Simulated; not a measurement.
# BAs (111): what the settings of a slab run do, part 2 of 2

How much do vacuum, thickness, mesh, cutoff and the like matter for a slab of BAs (111)? Settings are changed run by run, sound or not.

DFT PBEsol, scalar-relativistic, plane waves, PAW. Earlier steps stand in the parts before.

## 6. Changed: cutoff 200 eV

input.yaml reads:

```yaml
crystal:
  lattice:
    - [3.3713973096, 0.0, 0.0]
    - [-1.6856986548, 2.9197157163, 0.0]
    - [0.0, 0.0, 23.9463867227]
  atoms:
    - { symbol: As, position: [0.0, 0.0, 0.3131996525] }
    - { symbol: B, position: [0.3333333333, 0.6666666667, 0.3419381675] }
    - { symbol: As, position: [0.3333333333, 0.6666666667, 0.4281537125] }
    - { symbol: B, position: [0.6666666667, 0.3333333333, 0.4568922275] }
    - { symbol: As, position: [0.6666666667, 0.3333333333, 0.5431077725] }
    - { symbol: B, position: [0.0, 0.0, 0.5718462875] }
    - { symbol: As, position: [0.0, 0.0, 0.6580618325] }
    - { symbol: B, position: [0.3333333333, 0.6666666667, 0.6868003475] }
basis:
  ecutwfc: 200
kpoints:
  mp_grid: { grid: [9, 9, 1] }
hamiltonian:
  xc: pbesol
scf:
  occupations: { method: gaussian, width: 0.05 }
output:
  forces: true
  stress: true
  eigenvalues: true
efield:
  axis: 3
  dipole_correction: true
  ramp_width: 0.04
```

The run is started by

```bash
$ dft run input.yaml --threads 1 --pin off --max-ram 2560MiB --backend cpu --events-out ev --progress --plain --runs-dir out
```

The log of the run, shortened:

```text
[...]
SCF converged after 24 iterations
Free energy (F): -19839.480422 eV
[...]
E sigma→0 (E₀):  -19839.473403 eV
Entropy (-TS):   -0.014038 eV (-1.755 meV/atom)
Fermi energy:    2.149087 eV
Dipole field:    D = 0.042129 V/Å  (p = 0.054879 e·Å, saw-weighted, corrected)
Work function:   Φ+ = 4.8549 eV   Φ− = 5.8649 eV
Levels:          The Fermi level and band energies are counted from a zero that moves with the ramp; work functions are not
[...]
--- Forces (eV/Å), atoms counted from 1 ---
  atom   1  As    -0.00000000     0.00000000    -0.12558396
  atom   2  B      0.00000000     0.00000000    -0.31787186
  atom   3  As     0.00000000     0.00000000     0.21926616
  atom   4  B      0.00000000     0.00000000    -0.16647637
  atom   5  As     0.00000000     0.00000000     0.24061749
  atom   6  B     -0.00000000     0.00000000    -0.58822946
  atom   7  As     0.00000000    -0.00000000     2.11141562
  atom   8  B     -0.00000000     0.00000000    -1.37341477
[...]
--- Stress (GPa, compression-positive) ---
        0.574985      -0.000000       0.000000
        0.000000       0.574985      -0.000000
        0.000000      -0.000000       1.683725
  P = ⅓ Tr σ = 0.9446 GPa (9.446 kbar)
--- Band table (eV; the first three rows and the last of 12) ---
[...]
```

Run time: 8.1 s. Hardware: 1 thread of Intel Xeon at 2.70GHz, shared host; peak memory 0.34 GiB.

This gives work function 4.85 eV (top face), 5.86 eV (bottom face); dipole along +c 0.055 e·Å per cell.

## 7. Try: occupations fermi-dirac 0.3 eV

Changes to input.yaml since step 6:

```diff
@@ -15,3 +15,3 @@
 basis:
-  ecutwfc: 200
+  ecutwfc: 420
 kpoints:
@@ -21,3 +21,3 @@
 scf:
-  occupations: { method: gaussian, width: 0.05 }
+  occupations: { method: fermi_dirac, width: 0.3 }
 output:
```

The run is started by

```bash
$ dft run input.yaml --threads 1 --pin off --max-ram 2560MiB --backend cpu --events-out ev --progress --plain --runs-dir out
```

The log of the run, shortened:

```text
Warning: RAYON_NUM_THREADS=1 ignored (pool sized by the plan → 1); use --threads N
band count auto-derived: 50 (N_el = 72.0; filled up to band 36; 44 by the electrons, moments and atoms)
[...]
[... 4 set-up lines as earlier in the session ...]
[...]
Crystal: 8 atoms, lattice volume = 235.717 Å³
Basis set: ecut = 420 eV, 4617 PW (Γ), exchange–correlation on 48×48×324 points (8 copies of the dense FFT grid, shifted against one another)
Bands: 50, of which v1, the nominal top of the filled ones, is band 36 counted from 1 (35 counted from 0)
[... 2 set-up lines as earlier in the session ...]
k-points: 12 of 81 (time reversal used)
[...]
Fermi energy:    2.277491 eV
Dipole field:    D = 0.021498 V/Å  (p = 0.028004 e·Å, saw-weighted, corrected)
Work function:   Φ+ = 4.8959 eV   Φ− = 5.4107 eV
Levels:          The Fermi level and band energies are counted from a zero that moves with the ramp; work functions are not
[...]
--- Forces (eV/Å), atoms counted from 1 ---
  atom   1  As     0.00000000    -0.00000000     0.08269160
  atom   2  B     -0.00000000     0.00000000    -0.22921777
  atom   3  As     0.00000000     0.00000000     0.09240588
  atom   4  B      0.00000000     0.00000000    -0.04234455
  atom   5  As     0.00000000     0.00000000     0.16125381
  atom   6  B      0.00000000     0.00000000    -0.43917910
  atom   7  As     0.00000000    -0.00000000     2.08194071
  atom   8  B     -0.00000000     0.00000000    -1.70755732
[...]
--- Stress (GPa, compression-positive) ---
       -0.651821      -0.000000       0.000000
       -0.000000      -0.651821      -0.000000
        0.000000      -0.000000       0.024186
  P = ⅓ Tr σ = -0.4265 GPa (-4.265 kbar)
--- Band table (eV; the first three rows and the last of 12) ---
[...]
```

Wall time 13 s (1 thread of Intel Xeon at 2.70GHz, shared host); peak memory 0.47 GiB.

From the log: work function 4.90 eV (top face), 5.41 eV (bottom face); dipole along +c 0.028 e·Å per cell.

## 8. Try: k mesh 1×9×1

Changes to input.yaml since step 7:

```diff
@@ -17,3 +17,3 @@
 kpoints:
-  mp_grid: { grid: [9, 9, 1] }
+  mp_grid: { grid: [1, 9, 1] }
 hamiltonian:
@@ -21,3 +21,3 @@
 scf:
-  occupations: { method: fermi_dirac, width: 0.3 }
+  occupations: { method: gaussian, width: 0.05 }
 output:
```

The run is started by

```bash
$ dft run input.yaml --threads 1 --pin off --max-ram 2560MiB --backend cpu --events-out ev --progress --plain --runs-dir out
```

The log of the run, shortened:

```text
Warning: crystal.symmetry: narrowed to the stabiliser of the k-point mesh — unitary ops 6 → 2; excluded 4 operations that carry a point of the 1×9×1 mesh (shift [0, 0, 0]) off the mesh (the run samples exactly the mesh kpoints.mp_grid names, as under crystal.symmetry.detect: false, and [...]
Warning: RAYON_NUM_THREADS=1 ignored (pool sized by the plan → 1); use --threads N
[...]
[... 4 set-up lines as earlier in the session ...]
[...]
Crystal: 8 atoms, lattice volume = 235.717 Å³
Basis set: ecut = 420 eV, 4617 PW (Γ), exchange–correlation on 48×48×324 points (8 copies of the dense FFT grid, shifted against one another)
Bands: 44, of which v1, the nominal top of the filled ones, is band 36 counted from 1 (35 counted from 0)
Symmetry: 2 space group operations
k-points: 5 of 9 (time reversal used)
[...]
SCF converged after 13 iterations
Free energy (F): -19846.630337 eV
[...]
E sigma→0 (E₀):  -19846.624834 eV
Entropy (-TS):   -0.011006 eV (-1.376 meV/atom)
Fermi energy:    2.216181 eV
Dipole field:    D = 0.034281 V/Å  (p = 0.044656 e·Å, saw-weighted, corrected)
Work function:   Φ+ = 5.1523 eV   Φ− = 5.9732 eV
Levels:          The Fermi level and band energies are counted from a zero that moves with the ramp; work functions are not
[...]
--- Forces (eV/Å), atoms counted from 1 ---
  atom   1  As    -0.00000000     0.28184702    -0.14090487
  atom   2  B     -0.00000000     0.13129118    -0.84339706
  atom   3  As     0.00000000    -0.34375233     0.86889592
  atom   4  B     -0.00000000     0.28054717    -0.77839068
  atom   5  As     0.00000000    -0.37545792     0.98925917
  atom   6  B     -0.00000000     0.21297009    -1.37810024
  atom   7  As     0.00000000    -0.53590104     3.45206425
  atom   8  B     -0.00000000     0.34844492    -2.16945563
[...]
--- Stress (GPa, compression-positive) ---
       10.950856      -0.000000       0.000000
       -0.000000       3.957047      -1.323402
        0.000000      -1.323402       3.495236
  P = ⅓ Tr σ = 6.1344 GPa (61.344 kbar)
--- Band table (eV; the first three rows and the last of 5) ---
[...]
```

It took 7.2 s on 1 thread of Intel Xeon at 2.70GHz, shared host; peak memory 0.43 GiB.

Read from this run: work function 5.15 eV (top face), 5.97 eV (bottom face); gap on the mesh 0.04 eV, too small against the smearing to count; dipole along +c 0.045 e·Å per cell.

## 9. Setting: no preconditioner, β = 0.7

Changes to input.yaml since step 8:

```diff
@@ -17,3 +17,3 @@
 kpoints:
-  mp_grid: { grid: [1, 9, 1] }
+  mp_grid: { grid: [9, 9, 1] }
 hamiltonian:
@@ -22,2 +22,4 @@
   occupations: { method: gaussian, width: 0.05 }
+  mixing: { preconditioner: none, beta: 0.7 }
+  max_iter: 60
 output:
```

The run is started by

```bash
$ dft run input.yaml --threads 1 --pin off --max-ram 2560MiB --backend cpu --events-out ev --progress --plain --runs-dir out
```

The log of the run, shortened:

```text
Warning: RAYON_NUM_THREADS=1 ignored (pool sized by the plan → 1); use --threads N
[...]
[... 4 set-up lines as earlier in the session ...]
[...]
Crystal: 8 atoms, lattice volume = 235.717 Å³
Basis set: ecut = 420 eV, 4617 PW (Γ), exchange–correlation on 48×48×324 points (8 copies of the dense FFT grid, shifted against one another)
Bands: 44, of which v1, the nominal top of the filled ones, is band 36 counted from 1 (35 counted from 0)
[... 2 set-up lines as earlier in the session ...]
k-points: 12 of 81 (time reversal used)
[...]
Fermi energy:    2.215690 eV
Dipole field:    D = 0.033884 V/Å  (p = 0.044139 e·Å, saw-weighted, corrected)
Work function:   Φ+ = 4.8076 eV   Φ− = 5.6190 eV
Levels:          The Fermi level and band energies are counted from a zero that moves with the ramp; work functions are not
[...]
--- Forces (eV/Å), atoms counted from 1 ---
  atom   1  As     0.00000000    -0.00000000     0.21887784
  atom   2  B      0.00000000     0.00000000    -0.41444883
  atom   3  As     0.00000000     0.00000000     0.21739572
  atom   4  B      0.00000000     0.00000000    -0.17053424
  atom   5  As     0.00000000     0.00000000     0.23423426
  atom   6  B     -0.00000000     0.00000000    -0.58217869
  atom   7  As     0.00000000    -0.00000000     2.17229821
  atom   8  B     -0.00000000     0.00000000    -1.67564408
[...]
--- Stress (GPa, compression-positive) ---
       -0.884205      -0.000000       0.000000
        0.000000      -0.884205      -0.000000
        0.000000      -0.000000       0.243657
  P = ⅓ Tr σ = -0.5083 GPa (-5.083 kbar)
--- Band table (eV; the first three rows and the last of 12) ---
[...]
```

Run time: 27 s. Hardware: 1 thread of Intel Xeon at 2.70GHz, shared host; peak memory 0.45 GiB.

From the log: work function 4.81 eV (top face), 5.62 eV (bottom face); dipole along +c 0.044 e·Å per cell.

## 10. Try: cutoff 300 eV

Changes to input.yaml since step 9:

```diff
@@ -15,3 +15,3 @@
 basis:
-  ecutwfc: 420
+  ecutwfc: 300
 kpoints:
@@ -22,4 +22,2 @@
   occupations: { method: gaussian, width: 0.05 }
-  mixing: { preconditioner: none, beta: 0.7 }
-  max_iter: 60
 output:
```

The run is started by

```bash
$ dft run input.yaml --threads 1 --pin off --max-ram 2560MiB --backend cpu --events-out ev --progress --plain --runs-dir out
```

The log of the run, shortened:

```text
[...]
SCF converged after 15 iterations
Free energy (F): -19859.634012 eV
[...]
E sigma→0 (E₀):  -19859.627776 eV
Entropy (-TS):   -0.012472 eV (-1.559 meV/atom)
Fermi energy:    2.217225 eV
Dipole field:    D = 0.034246 V/Å  (p = 0.044611 e·Å, saw-weighted, corrected)
Work function:   Φ+ = 4.8045 eV   Φ− = 5.6247 eV
Levels:          The Fermi level and band energies are counted from a zero that moves with the ramp; work functions are not
[...]
--- Forces (eV/Å), atoms counted from 1 ---
  atom   1  As     0.00000000    -0.00000000     0.21844790
  atom   2  B      0.00000000     0.00000000    -0.41282929
  atom   3  As     0.00000000     0.00000000     0.22193242
  atom   4  B      0.00000000     0.00000000    -0.17044878
  atom   5  As     0.00000000     0.00000000     0.23483739
  atom   6  B     -0.00000000     0.00000000    -0.58611615
  atom   7  As     0.00000000    -0.00000000     2.16569044
  atom   8  B     -0.00000000     0.00000000    -1.67150759
[...]
--- Stress (GPa, compression-positive) ---
       -0.928192       0.000000       0.000000
       -0.000000      -0.928192      -0.000000
        0.000000      -0.000000       0.220906
  P = ⅓ Tr σ = -0.5452 GPa (-5.452 kbar)
--- Band table (eV; the first three rows and the last of 12) ---
[...]
```

Run time: 16 s. Hardware: 1 thread of Intel Xeon at 2.70GHz, shared host; peak memory 0.38 GiB.

From the log: work function 4.80 eV (top face), 5.62 eV (bottom face); dipole along +c 0.045 e·Å per cell.

## 11. All changes side by side

The summary covers parts 1 to 2.

| change | outcome | SCF cycles | time | ΔE (meV/atom) | Δγ (J/m²) | Δφ, top face (eV) | largest force (eV/Å) |
| --- | --- | --- | --- | --- | --- | --- | --- |
| base run | converged | 14 | 22 s | 0 | 0 | 0 | 2.172 |
| functional r2SCAN | converged with warnings | 17 | 53 s |  |  | -0.01 | 2.386 |
| n_extra_bands = 30 | converged | 14 | 21 s | 0.0 | 0.000 | 0.00 | 2.172 |
| dipole ramp at c = 0.727 | converged with warnings | 23 | 34 s | +82.1 | +0.535 | -11.02 | 3.967 |
| occupations gaussian 0.5 eV | converged | 9 | 12 s | -8.9 | -0.058 | +0.02 | 2.157 |
| cutoff 200 eV | converged with warnings | 24 | 8.1 s | +2574.5 |  | +0.05 | 2.111 |
| occupations fermi-dirac 0.3 eV | converged | 9 | 13 s | -18.3 | -0.119 | +0.09 | 2.082 |
| k mesh 1×9×1 | converged with warnings | 13 | 7.2 s | +1680.6 | +10.942 | +0.34 | 3.493 |
| no preconditioner, β = 0.7 | converged with warnings | 16 | 27 s | 0.0 | 0.000 | 0.00 | 2.172 |
| cutoff 300 eV | converged with warnings | 15 | 16 s | +55.2 |  | 0.00 | 2.166 |

What this shows: Changes count from the base run, and γ keeps the base's bulk energy; total energies of different functionals are not compared. The surface energy moves most with k mesh 1×9×1 (+10.942 J/m²). The work function is most disturbed by dipole ramp at c = 0.727 (-11.02 eV). A run that converges on a poor setting still gives a wrong number; convergence of the SCF says nothing on that.
